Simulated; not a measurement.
# An interface of CdS on ZnO, part 3 of 4

Aim: for ZnO, strain CdS to the base's plane, then build the interface, and read its line-up and energy.

DFT PBE, scalar-relativistic, plane waves, PAW. Earlier steps stand in the parts before.

## (7) The interface relaxed

input.yaml

```yaml
crystal:
  lattice:
    - [8.4282816031, 0.0, 0.0]
    - [-1.7796385962, 8.2382532886, 0.0]
    - [0.0, 0.0, 16.0826331169]
  atoms:
    - { symbol: Zn, position: [0.2503022082, 0.7503022082, 0.0310894364] }
    - { symbol: Zn, position: [0.0003022082, 1.0003022082, 0.0310894364] }
    - { symbol: Zn, position: [0.5003022082, 0.5003022082, 0.0310894364] }
    - { symbol: Zn, position: [0.7503022082, 0.2503022082, 0.0310894364] }
    - { symbol: O, position: [0.4398527918, 0.9398527918, 0.0310894364] }
    - { symbol: O, position: [0.1898527918, 0.1898527918, 0.0310894364] }
    - { symbol: O, position: [0.6898527918, 0.6898527918, 0.0310894364] }
    - { symbol: O, position: [-0.0601472082, 0.4398527918, 0.0310894364] }
    - { symbol: Zn, position: [0.3753022082, 1.1253022082, 0.0899528414] }
    - { symbol: Zn, position: [0.1253022082, 0.3753022082, 0.0899528414] }
    - { symbol: Zn, position: [0.6253022082, 0.8753022082, 0.0899528414] }
    - { symbol: Zn, position: [-0.1246977918, 0.6253022082, 0.0899528414] }
    - { symbol: O, position: [0.5648527918, 0.3148527918, 0.0899528414] }
    - { symbol: O, position: [0.3148527918, 0.5648527918, 0.0899528414] }
    - { symbol: O, position: [-0.1851472082, 1.0648527918, 0.0899528414] }
    - { symbol: O, position: [0.0648527918, 0.8148527918, 0.0899528414] }
    - { symbol: Zn, position: [0.1253022082, 0.8753022082, 0.2076796515] }
    - { symbol: Zn, position: [-0.1246977918, 1.1253022082, 0.2076796515] }
    - { symbol: Zn, position: [0.3753022082, 0.6253022082, 0.2076796515] }
    - { symbol: Zn, position: [0.6253022082, 0.3753022082, 0.2076796515] }
    - { symbol: O, position: [0.3148527918, 1.0648527918, 0.2076796515] }
    - { symbol: O, position: [0.0648527918, 0.3148527918, 0.2076796515] }
    - { symbol: O, position: [0.5648527918, 0.8148527918, 0.2076796515] }
    - { symbol: O, position: [-0.1851472082, 0.5648527918, 0.2076796515] }
    - { symbol: Zn, position: [0.2503022082, 1.2503022082, 0.2665430565] }
    - { symbol: Zn, position: [0.0003022082, 0.5003022082, 0.2665430565] }
    - { symbol: Zn, position: [0.5003022082, 1.0003022082, 0.2665430565] }
    - { symbol: Zn, position: [-0.2496977918, 0.7503022082, 0.2665430565] }
    - { symbol: O, position: [0.4398527918, 0.4398527918, 0.2665430565] }
    - { symbol: O, position: [0.1898527918, 0.6898527918, 0.2665430565] }
    - { symbol: O, position: [-0.3101472082, 1.1898527918, 0.2665430565] }
    - { symbol: O, position: [-0.0601472082, 0.9398527918, 0.2665430565] }
    - { symbol: Zn, position: [0.0003022082, 1.0003022082, 0.3842698665] }
    - { symbol: Zn, position: [-0.2496977918, 1.2503022082, 0.3842698665] }
    - { symbol: Zn, position: [0.2503022082, 0.7503022082, 0.3842698665] }
    - { symbol: Zn, position: [0.5003022082, 0.5003022082, 0.3842698665] }
    - { symbol: O, position: [0.1898527918, 1.1898527918, 0.3842698665] }
    - { symbol: O, position: [-0.0601472082, 0.4398527918, 0.3842698665] }
    - { symbol: O, position: [0.4398527918, 0.9398527918, 0.3842698665] }
    - { symbol: O, position: [-0.3101472082, 0.6898527918, 0.3842698665] }
    - { symbol: Zn, position: [0.1253022082, 1.3753022082, 0.4431332715] }
    - { symbol: Zn, position: [-0.1246977918, 0.6253022082, 0.4431332715] }
    - { symbol: Zn, position: [0.3753022082, 1.1253022082, 0.4431332715] }
    - { symbol: Zn, position: [-0.3746977918, 0.8753022082, 0.4431332715] }
    - { symbol: O, position: [0.3148527918, 0.5648527918, 0.4431332715] }
    - { symbol: O, position: [0.0648527918, 0.8148527918, 0.4431332715] }
    - { symbol: O, position: [-0.4351472082, 1.3148527918, 0.4431332715] }
    - { symbol: O, position: [-0.1851472082, 1.0648527918, 0.4431332715] }
    - { symbol: Cd, position: [-0.1851472082, 1.0648527918, 0.6072854959] }
    - { symbol: Cd, position: [-0.1851472082, 1.5648527918, 0.6072854959] }
    - { symbol: Cd, position: [-0.7226341651, 0.9305059675, 0.6388856156] }
    - { symbol: Cd, position: [-0.7226341651, 1.4305059675, 0.6388856156] }
    - { symbol: S, position: [0.1054811477, 1.1422487952, 0.6731264095] }
    - { symbol: S, position: [0.1054811477, 1.6422487952, 0.6731264095] }
    - { symbol: S, position: [-0.4343467151, 1.0056841712, 0.7072004781] }
    - { symbol: S, position: [-0.4343467151, 1.5056841712, 0.7072004781] }
    - { symbol: Cd, position: [-0.4127747219, 1.2604139351, 0.7987334551] }
    - { symbol: Cd, position: [-0.4127747219, 1.7604139351, 0.7987334551] }
    - { symbol: Cd, position: [-0.9502616787, 1.1260671108, 0.8303335748] }
    - { symbol: Cd, position: [-0.9502616788, 1.6260671108, 0.8303335748] }
    - { symbol: S, position: [-0.122146366, 1.3378099385, 0.8645743686] }
    - { symbol: S, position: [-0.122146366, 1.8378099385, 0.8645743686] }
    - { symbol: S, position: [-0.6619742288, 1.2012453145, 0.8986484372] }
    - { symbol: S, position: [-0.6619742288, 1.7012453145, 0.8986484372] }
basis:
  ecutwfc: 420
kpoints:
  mp_grid: { grid: [4, 4, 2] }
hamiltonian:
  xc: pbe
scf:
  occupations: { method: gaussian, width: 0.05 }
output:
  forces: true
  stress: true
  eigenvalues: true
  populations: true
  write_density: true
  write_potential: true
  elf: true
  volumetric_format: npy
relax:
  adjacent_minimum: "off"
  f_tol: 0.02
  max_steps: 70
  cell: { fix: [a, b, gamma, alpha, beta], stress_tol: 0.15 }
```

The run is started by

```sh
dft run input.yaml --threads 8 --pin off --max-ram 28672MiB --backend cpu --events-out ev --progress --plain --runs-dir out
```

Standard output:

```text
Warning: RAYON_NUM_THREADS=8 ignored (pool sized by the plan → 8); use --threads N
[... 11 set-up lines as earlier in the session ...]
Crystal: 64 atoms, lattice volume = 1116.687 Å³
Basis set: ecut = 420 eV, 21869 PW (Γ), exchange–correlation on 120×120×216 points (8 copies of the dense FFT grid, shifted against one another)
Bands: 384, of which v1, the nominal top of the filled ones, is band 320 counted from 1 (319 counted from 0)
Symmetry: 1 space group operations
Space group: P1 (ITA 1), of the structure as read, at distance tolerance 1.0e-4 Å
k-points: 20 of 32 (time reversal used)
Non-local potential: Zn, projectors of the file, l = 0: 2, l = 1: 2, l = 2: 3, l = 3: 1
Non-local potential: O, projectors of the file, l = 0: 2, l = 1: 2, l = 2: 1
[... 3 set-up lines as earlier in the session ...]
PAW one-centre angular grid: Zn, 590 points (default); XC on 64 Gauss nodes
PAW one-centre angular grid: O, 110 points (default); XC on 64 Gauss nodes
[... 5 set-up lines as earlier in the session ...]
SCF iter   1: F=—  HF=-166531.605152 eV  |F-HF|=—  |Δ(HF+E_count)|=         —  Δρ=5.87e-3  dr2=2.92e0  ethr=1.77e-3  ⟨swp⟩=6.0  Hψ=27512  notcnv=0  defer=25
preconditioner: auto → LDOS  [metal: Δε(μ)=0.016 eV  Ē_g=11.059 eV  σ=0.050 eV  W_gap=0.18  n_scr=292 (ndim 8)  ℏωp=26.7 eV  f_vac=0.130  D(μ)=9.91/eV (n_scr^D=42)  β→1.0]
SCF iter   2: F=—  HF=-166532.223346 eV  |F-HF|=—  |Δ(HF+E_count)|=   6.18e-1  Δρ=2.76e-2  dr2=2.78e1  ethr=4.57e-4  ⟨swp⟩=2.5  Hψ=14075  notcnv=0  defer=1155  recentre
SCF iter   3: F=—  HF=-166531.510380 eV  |F-HF|=—  |Δ(HF+E_count)|=   7.13e-1  Δρ=3.90e-3  dr2=8.49e-1  ethr=4.57e-4  ⟨swp⟩=2.0  Hψ=9525  notcnv=0  defer=439
SCF iter   4: F=—  HF=-166531.459707 eV  |F-HF|=—  |Δ(HF+E_count)|=   5.07e-2  Δρ=2.64e-3  dr2=1.84e-1  ethr=1.33e-4  ⟨swp⟩=2.0  Hψ=6690  notcnv=0  defer=736
SCF iter   5: F=—  HF=-166531.451310 eV  |F-HF|=—  |Δ(HF+E_count)|=   8.40e-3  Δρ=1.94e-3  dr2=1.11e-1  ethr=2.88e-5  ⟨swp⟩=1.0  Hψ=7011  notcnv=0  defer=808
SCF iter   6: F=—  HF=-166531.445657 eV  |F-HF|=—  |Δ(HF+E_count)|=   5.65e-3  Δρ=1.36e-3  dr2=5.39e-2  ethr=1.73e-5  ⟨swp⟩=1.0  Hψ=6544  notcnv=0  defer=808
SCF iter   7: F=—  HF=-166531.441953 eV  |F-HF|=—  |Δ(HF+E_count)|=   3.70e-3  Δρ=7.16e-4  dr2=1.63e-2  ethr=8.42e-6  ⟨swp⟩=1.3  Hψ=8168  notcnv=0  defer=1078
SCF iter   8: F=—  HF=-166531.440489 eV  |F-HF|=—  |Δ(HF+E_count)|=   1.46e-3  Δρ=2.21e-4  dr2=1.65e-3  ethr=2.54e-6  ⟨swp⟩=2.0  Hψ=10714  notcnv=0  defer=1100
SCF iter   9: F=—  HF=-166531.440366 eV  |F-HF|=—  |Δ(HF+E_count)|=   1.23e-4  Δρ=1.86e-4  dr2=7.30e-4  ethr=2.58e-7  ⟨swp⟩=2.0  Hψ=11044  notcnv=0  defer=1119
SCF iter  10: F=—  HF=-166531.440318 eV  |F-HF|=—  |Δ(HF+E_count)|=   4.74e-5  Δρ=1.06e-4  dr2=2.68e-4  ethr=1.14e-7  ⟨swp⟩=2.0  Hψ=10823  notcnv=0  defer=1119
SCF iter  11: F=—  HF=-166531.440318 eV  |F-HF|=—  |Δ(HF+E_count)|=   5.17e-7  Δρ=7.27e-5  dr2=1.27e-4  ethr=4.19e-8  ⟨swp⟩=1.9  Hψ=6573  notcnv=0  defer=1119
SCF iter  12: F=—  HF=-166531.440258 eV  |F-HF|=—  |Δ(HF+E_count)|=   5.95e-5  Δρ=5.39e-5  dr2=6.20e-5  ethr=1.98e-8  ⟨swp⟩=2.0  Hψ=6656  notcnv=0  defer=1119
SCF iter  13: F=—  HF=-166531.440487 eV  |F-HF|=—  |Δ(HF+E_count)|=   2.29e-4  Δρ=3.38e-5  dr2=2.70e-5  ethr=9.69e-9  ⟨swp⟩=2.4  Hψ=10162  notcnv=0  defer=1119
SCF iter  14: F=—  HF=-166531.440485 eV  |F-HF|=—  |Δ(HF+E_count)|=   1.98e-6  Δρ=2.27e-5  dr2=1.06e-5  ethr=4.22e-9  ⟨swp⟩=2.0  Hψ=11946  notcnv=0  defer=1119
SCF iter  15: F=—  HF=-166531.440485 eV  |F-HF|=—  |Δ(HF+E_count)|=   6.60e-7  Δρ=1.50e-5  dr2=4.39e-6  ethr=1.66e-9  ⟨swp⟩=2.0  Hψ=11950  notcnv=0  defer=1119
SCF iter  16: F=—  HF=-166531.440484 eV  |F-HF|=—  |Δ(HF+E_count)|=   3.91e-7  Δρ=9.02e-6  dr2=1.38e-6  ethr=6.85e-10  ⟨swp⟩=2.0  Hψ=11956  notcnv=0  defer=1119
SCF iter  17: F=—  HF=-166531.440484 eV  |F-HF|=—  |Δ(HF+E_count)|=   1.55e-7  Δρ=4.99e-6  dr2=3.95e-7  ethr=2.16e-10  ⟨swp⟩=2.0  Hψ=11956  notcnv=0  defer=1119
SCF iter  18: F=—  HF=-166531.440484 eV  |F-HF|=—  |Δ(HF+E_count)|=   4.63e-9  Δρ=2.85e-6  dr2=1.35e-7  ethr=6.16e-11  ⟨swp⟩=2.0  Hψ=10858  notcnv=0  defer=1119
SCF iter  19: F=-166531.440484 eV  HF=-166531.440484 eV  |F-HF|=5.35e-8  |Δ(HF+E_count)|=   1.32e-8  Δρ=1.85e-6  dr2=6.06e-8  ethr=1.56e-11  ⟨swp⟩=13.7  Hψ=56434  notcnv=0
SCF 1 converged in 19 iterations: F = -166531.440484 eV  dr2 = 6.06e-8
relax step   1: F+E_penalty+E_count = -166531.44048416 eV  Δ(F+E_penalty+E_count) = +0.000e0 eV  max|allowed force component| = 1.155e0 eV/Å  Δτ_max = 0.0000 Å  P = -2.488 GPa  Ω = 1116.687 Å³  fix = [a, b, alpha, beta, gamma]  reactions: a -3.692, b -2.186 GPa; alpha +0.171, beta +0.091, gamma +1.325 GPa/rad  (19 SCF iters, dr2 threshold 1.00e-7 eV, accepted)
[... from here on, the SCF cycles and remarks between the steps are left out, and one step in 2 is shown ...]
relax step   2: F+E_penalty+E_count = -166533.69021795 eV  Δ(F+E_penalty+E_count) = -2.250e0 eV  max|allowed force component| = 9.626e-1 eV/Å  Δτ_max = 0.1945 Å  P = -1.380 GPa  Ω = 1092.660 Å³  energy of the carried Pulay correction = +5.722e-2 eV  fix = [a, b, alpha, beta, gamma]  reactions: a -2.341, b -1.225 GPa; alpha +0.196, beta +0.069, gamma +0.906 GPa/rad  (15 SCF iters, dr2 threshold 6.40e-6 eV, accepted)
relax step   4: F+E_penalty+E_count = -166535.49053983 eV  Δ(F+E_penalty+E_count) = -4.851e-1 eV  max|allowed force component| = 3.576e-1 eV/Å  Δτ_max = 0.1950 Å  P = +0.120 GPa  Ω = 1070.289 Å³  energy of the carried Pulay correction = +1.116e-1 eV  fix = [a, b, alpha, beta, gamma]  reactions: a -0.031, b +0.774 GPa; alpha -0.171, beta -0.217, gamma +0.305 GPa/rad  (13 SCF iters, dr2 threshold 6.40e-6 eV, accepted)
relax step   6: F+E_penalty+E_count = -166536.12921585 eV  Δ(F+E_penalty+E_count) = -2.352e-1 eV  max|allowed force component| = 2.751e-1 eV/Å  Δτ_max = 0.1956 Å  P = +0.670 GPa  Ω = 1042.357 Å³  energy of the carried Pulay correction = +1.812e-1 eV  fix = [a, b, alpha, beta, gamma]  reactions: a +0.498, b +1.386 GPa; alpha -0.342, beta -0.033, gamma +0.207 GPa/rad  (11 SCF iters, dr2 threshold 5.64e-6 eV, accepted)
relax step   8: F+E_penalty+E_count = -166536.59094673 eV  Δ(F+E_penalty+E_count) = -2.168e-1 eV  max|allowed force component| = 2.114e-1 eV/Å  Δτ_max = 0.1937 Å  P = +0.487 GPa  Ω = 1027.983 Å³  energy of the carried Pulay correction = +2.176e-1 eV  fix = [a, b, alpha, beta, gamma]  reactions: a +0.378, b +1.147 GPa; alpha -0.309, beta +0.284, gamma +0.139 GPa/rad  (12 SCF iters, dr2 threshold 6.40e-6 eV, accepted)
relax step  10: F+E_penalty+E_count = -166536.82222770 eV  Δ(F+E_penalty+E_count) = -8.082e-2 eV  max|allowed force component| = 2.690e-1 eV/Å  Δτ_max = 0.1951 Å  P = +0.195 GPa  Ω = 1025.299 Å³  energy of the carried Pulay correction = +2.245e-1 eV  fix = [a, b, alpha, beta, gamma]  reactions: a +0.018, b +0.725 GPa; alpha +0.162, beta +0.615, gamma +0.196 GPa/rad  (9 SCF iters, dr2 threshold 6.40e-6 eV, accepted)
relax step  12: F+E_penalty+E_count = -166536.93120328 eV  Δ(F+E_penalty+E_count) = -3.436e-2 eV  max|allowed force component| = 1.616e-1 eV/Å  Δτ_max = 0.2000 Å  P = +0.232 GPa  Ω = 1031.716 Å³  energy of the carried Pulay correction = +2.081e-1 eV  fix = [a, b, alpha, beta, gamma]  reactions: a -0.042, b +0.664 GPa; alpha +0.343, beta +0.707, gamma +0.159 GPa/rad  (12 SCF iters, dr2 threshold 1.65e-6 eV, accepted)
relax step  14: F+E_penalty+E_count = -166537.01781505 eV  Δ(F+E_penalty+E_count) = -4.577e-2 eV  max|allowed force component| = 1.798e-1 eV/Å  Δτ_max = 0.1973 Å  P = +0.034 GPa  Ω = 1036.080 Å³  energy of the carried Pulay correction = +1.970e-1 eV  fix = [a, b, alpha, beta, gamma]  reactions: a -0.262, b +0.461 GPa; alpha +0.534, beta +0.787, gamma +0.097 GPa/rad  (12 SCF iters, dr2 threshold 8.31e-7 eV, accepted)
relax step  16: F+E_penalty+E_count = -166537.10462903 eV  Δ(F+E_penalty+E_count) = -1.573e-2 eV  max|allowed force component| = 3.530e-1 eV/Å  Δτ_max = 0.1943 Å  P = -0.045 GPa  Ω = 1036.490 Å³  energy of the carried Pulay correction = +1.960e-1 eV  fix = [a, b, alpha, beta, gamma]  reactions: a -0.525, b +0.225 GPa; alpha +0.696, beta +1.109, gamma +0.019 GPa/rad  (12 SCF iters, dr2 threshold 2.96e-6 eV, accepted)
relax step  18: F+E_penalty+E_count = -166537.19624971 eV  Δ(F+E_penalty+E_count) = -1.978e-2 eV  max|allowed force component| = 1.041e-1 eV/Å  Δτ_max = 0.0845 Å  P = -0.191 GPa  Ω = 1036.488 Å³  energy of the carried Pulay correction = +1.960e-1 eV  fix = [a, b, alpha, beta, gamma]  reactions: a -0.715, b +0.168 GPa; alpha +0.492, beta +1.128, gamma +0.028 GPa/rad  (11 SCF iters, dr2 threshold 7.29e-7 eV, accepted)
relax step  20: F+E_penalty+E_count = -166537.29896062 eV  Δ(F+E_penalty+E_count) = -6.584e-2 eV  max|allowed force component| = 3.573e-1 eV/Å  Δτ_max = 0.1955 Å  P = -0.285 GPa  Ω = 1040.121 Å³  energy of the carried Pulay correction = +1.868e-1 eV  fix = [a, b, alpha, beta, gamma]  reactions: a -0.894, b +0.040 GPa; alpha +0.291, beta +1.118, gamma -0.015 GPa/rad  (10 SCF iters, dr2 threshold 3.49e-6 eV, accepted)
relax step  22: F+E_penalty+E_count = -166537.46998496 eV  Δ(F+E_penalty+E_count) = -1.052e-1 eV  max|allowed force component| = 1.422e-1 eV/Å  Δτ_max = 0.2000 Å  P = -0.454 GPa  Ω = 1047.676 Å³  energy of the carried Pulay correction = +1.678e-1 eV  fix = [a, b, alpha, beta, gamma]  reactions: a -1.164, b -0.246 GPa; alpha +0.444, beta +1.118, gamma -0.123 GPa/rad  (11 SCF iters, dr2 threshold 2.98e-6 eV, accepted)
relax step  24: F+E_penalty+E_count = -166537.55793558 eV  Δ(F+E_penalty+E_count) = -3.817e-2 eV  max|allowed force component| = 2.229e-1 eV/Å  Δτ_max = 0.1962 Å  P = -0.573 GPa  Ω = 1054.008 Å³  energy of the carried Pulay correction = +1.519e-1 eV  fix = [a, b, alpha, beta, gamma]  reactions: a -1.354, b -0.391 GPa; alpha +0.597, beta +1.084, gamma -0.165 GPa/rad  (11 SCF iters, dr2 threshold 1.22e-6 eV, accepted)
relax step  26: F+E_penalty+E_count = -166537.68695274 eV  Δ(F+E_penalty+E_count) = -7.671e-2 eV  max|allowed force component| = 1.447e-1 eV/Å  Δτ_max = 0.1953 Å  P = -0.639 GPa  Ω = 1057.326 Å³  energy of the carried Pulay correction = +1.437e-1 eV  fix = [a, b, alpha, beta, gamma]  reactions: a -1.292, b -0.413 GPa; alpha +0.842, beta +1.124, gamma -0.195 GPa/rad  (8 SCF iters, dr2 threshold 4.42e-6 eV, accepted)
relax step  28: F+E_penalty+E_count = -166537.80079248 eV  Δ(F+E_penalty+E_count) = -4.722e-2 eV  max|allowed force component| = 3.216e-1 eV/Å  Δτ_max = 0.1949 Å  P = -0.438 GPa  Ω = 1054.212 Å³  energy of the carried Pulay correction = +1.514e-1 eV  fix = [a, b, alpha, beta, gamma]  reactions: a -1.009, b -0.310 GPa; alpha +1.094, beta +1.214, gamma -0.356 GPa/rad  (8 SCF iters, dr2 threshold 6.40e-6 eV, accepted)
relax step  30: F+E_penalty+E_count = -166537.90439266 eV  Δ(F+E_penalty+E_count) = -4.338e-2 eV  max|allowed force component| = 1.425e-1 eV/Å  Δτ_max = 0.1954 Å  P = -0.475 GPa  Ω = 1054.602 Å³  energy of the carried Pulay correction = +1.505e-1 eV  fix = [a, b, alpha, beta, gamma]  reactions: a -1.094, b -0.364 GPa; alpha +1.201, beta +1.226, gamma -0.316 GPa/rad  (8 SCF iters, dr2 threshold 1.53e-6 eV, accepted)
relax step  31: F+E_penalty+E_count = -166537.94694411 eV  Δ(F+E_penalty+E_count) = -4.255e-2 eV  max|allowed force component| = 2.613e-1 eV/Å  Δτ_max = 0.1952 Å  P = -0.492 GPa  Ω = 1054.778 Å³  energy of the carried Pulay correction = +1.500e-1 eV  fix = [a, b, alpha, beta, gamma]  reactions: a -1.167, b -0.370 GPa; alpha +1.201, beta +1.244, gamma -0.282 GPa/rad  (8 SCF iters, dr2 threshold 1.27e-6 eV, accepted)
[... 8 lines left out ...]
Step cancelled. What follows is not a result of the run: it is the report of the last solve that finished, which converged after 8 SCF iterations.
Free energy (F): -166537.946944 eV
Harris-Foulkes:  -166537.946944 eV  (|F-HF|=3.93e-7)
Internal energy: -166537.946944 eV  (E = F + TS)
E sigma→0 (E₀):  -166537.946944 eV
Entropy (-TS):   -0.000000 eV (-0.000 meV/atom)
Fermi energy:    6.544663 eV
--- Per-component energies (eV) ---
  E_band       = -3969.849322
  E_kinetic    = 12192.885132
  E_local      = -109666.426457  (includes V_loc(G=0)·N_el)
  E_nonlocal   = 16512.001884
  E_hartree    = 48914.613091
  E_xc         = -7213.671767
  E_vxc        = -5927.553300  (∫ρ·V_xc dr)
  E_paw        = -85229.745627  (= ΣΔE_a)
  E_vpaw       = -14910.036685  (= ΣTr[D̂ρ^β])
  E_aug_tail   = 0.044787  (compensation charges beyond the density's cutoff)
  E_ewald      = -42047.647988
  E_smearing   = -0.000000  (= −TS)
  E_closure    = -0.000000  (closes the sum)
  Σ components = -166537.946944   (vs F -166537.946944, Δ=0.00e0)
--- Forces (eV/Å), atoms counted from 1 ---
  atom   1  Zn     0.01298980    -0.03281107    -0.00614050
  atom   2  Zn     0.03839146     0.01277422     0.12340633
  atom   3  Zn     0.00050430     0.03349770    -0.01258094
  atom   4  Zn    -0.01075640    -0.01188395     0.01306602
  atom   5  O      0.00636357     0.02711476    -0.01915153
  atom   6  O      0.00396507    -0.01743277    -0.00751050
  atom   7  O      0.00846379     0.01107970     0.02935339
  atom   8  O      0.02352806     0.01700543     0.00109205
  atom   9  Zn     0.00245544     0.00184291     0.05244774
  atom  10  Zn     0.00057285     0.01018044     0.01294352
  atom  11  Zn     0.00520375    -0.03852212     0.01661229
  atom  12  Zn    -0.01045491    -0.01360169     0.02087781
  atom  13  O      0.00291841    -0.02339785    -0.03733950
  atom  14  O     -0.00777782    -0.00061722    -0.00778907
  atom  15  O      0.01210069     0.01231966    -0.03652761
  atom  16  O     -0.01450170     0.01986833    -0.03669276
  atom  17  Zn     0.00015923    -0.00456390     0.03558890
  atom  18  Zn     0.00258092     0.00018039     0.03017253
  atom  19  Zn     0.00108792    -0.01279733     0.01493247
  atom  20  Zn    -0.00358391     0.00683722     0.03904885
  atom  21  O     -0.00385085     0.01259826    -0.02680120
  atom  22  O      0.00201196     0.00550712    -0.01842676
  atom  23  O     -0.00210280     0.00665727    -0.00976229
  atom  24  O     -0.00038540    -0.00467895    -0.01529678
  atom  25  Zn     0.00808539     0.00140455     0.02244581
  atom  26  Zn     0.00286148    -0.00298768     0.01500144
  atom  27  Zn     0.00175742    -0.01809091     0.03369846
  atom  28  Zn    -0.01585237    -0.00723431     0.02954221
  atom  29  O     -0.00431889    -0.00631453    -0.03826259
  atom  30  O      0.00160190    -0.00008114    -0.02203121
  atom  31  O      0.00301127     0.00299920    -0.02765337
  atom  32  O      0.01259970     0.00749740    -0.02257802
  atom  33  Zn    -0.01467616    -0.01130356     0.02465132
  atom  34  Zn     0.00363794    -0.01782575     0.02194930
  atom  35  Zn     0.00521586    -0.01491759     0.03593136
  atom  36  Zn    -0.00906611     0.00064667     0.07111756
  atom  37  O     -0.01430350    -0.00433411    -0.02259433
  atom  38  O     -0.01337927     0.00489910    -0.00289541
  atom  39  O     -0.00110680     0.00950357    -0.02148118
  atom  40  O      0.00084147     0.01224438    -0.03563530
  atom  41  Zn     0.01396134     0.00430870     0.09639852
  atom  42  Zn    -0.02197540    -0.00282028     0.00084731
  atom  43  Zn     0.01706511    -0.00105208     0.01887176
  atom  44  Zn     0.01354214     0.00721674     0.02358782
  atom  45  O     -0.01707496    -0.01102468    -0.10749708
  atom  46  O      0.00130653    -0.00830701    -0.00892417
  atom  47  O     -0.01707619    -0.04090640    -0.05037697
  atom  48  O      0.01100171    -0.01415603    -0.02834213
  atom  49  Cd    -0.00025198     0.05553298     0.01592994
  atom  50  Cd    -0.14822129    -0.15068914    -0.11357271
  atom  51  Cd     0.00105412    -0.01395824     0.02409758
  atom  52  Cd     0.03241250    -0.00283832     0.10551583
  atom  53  S      0.00174134     0.01026661    -0.07167063
  atom  54  S     -0.06187916     0.01337199    -0.01507183
  atom  55  S     -0.02394397    -0.01312989    -0.00622804
  atom  56  S      0.26130272     0.07673173    -0.10205967
  atom  57  Cd    -0.03862878     0.06007561    -0.01934112
  atom  58  Cd    -0.00833501     0.04205651     0.05645954
  atom  59  Cd    -0.00819676     0.01007102    -0.01120704
  atom  60  Cd    -0.02485579     0.00835113     0.00192920
  atom  61  S      0.00930260    -0.01492628    -0.00498338
  atom  62  S     -0.05912013     0.00503689     0.00501883
  atom  63  S      0.02987489    -0.00889764    -0.03718034
  atom  64  S      0.00019963     0.01611302     0.01102485
  max |Σ_I F_I| component: 3.11e-4 eV/Å
--- Stress (GPa, compression-positive) ---
       -1.640692       0.345335      -0.990460
        0.345336      -0.694809      -1.173610
       -0.990460      -1.173610      -0.336994
  P = ⅓ Tr σ = -0.8908 GPa (-8.908 kbar)
--- Band table (eV; the first three rows and the last of 20) ---
[... 4 lines left out ...]
End of that report.
Error: SIGTERM received: cancelled by the caller after 5 completed SCF iterations
```

It took 80 min on 8 threads of Intel Xeon 6975P-C (Granite Rapids), shared host.

It was stopped at the time limit.

[end of part 3 of 4]
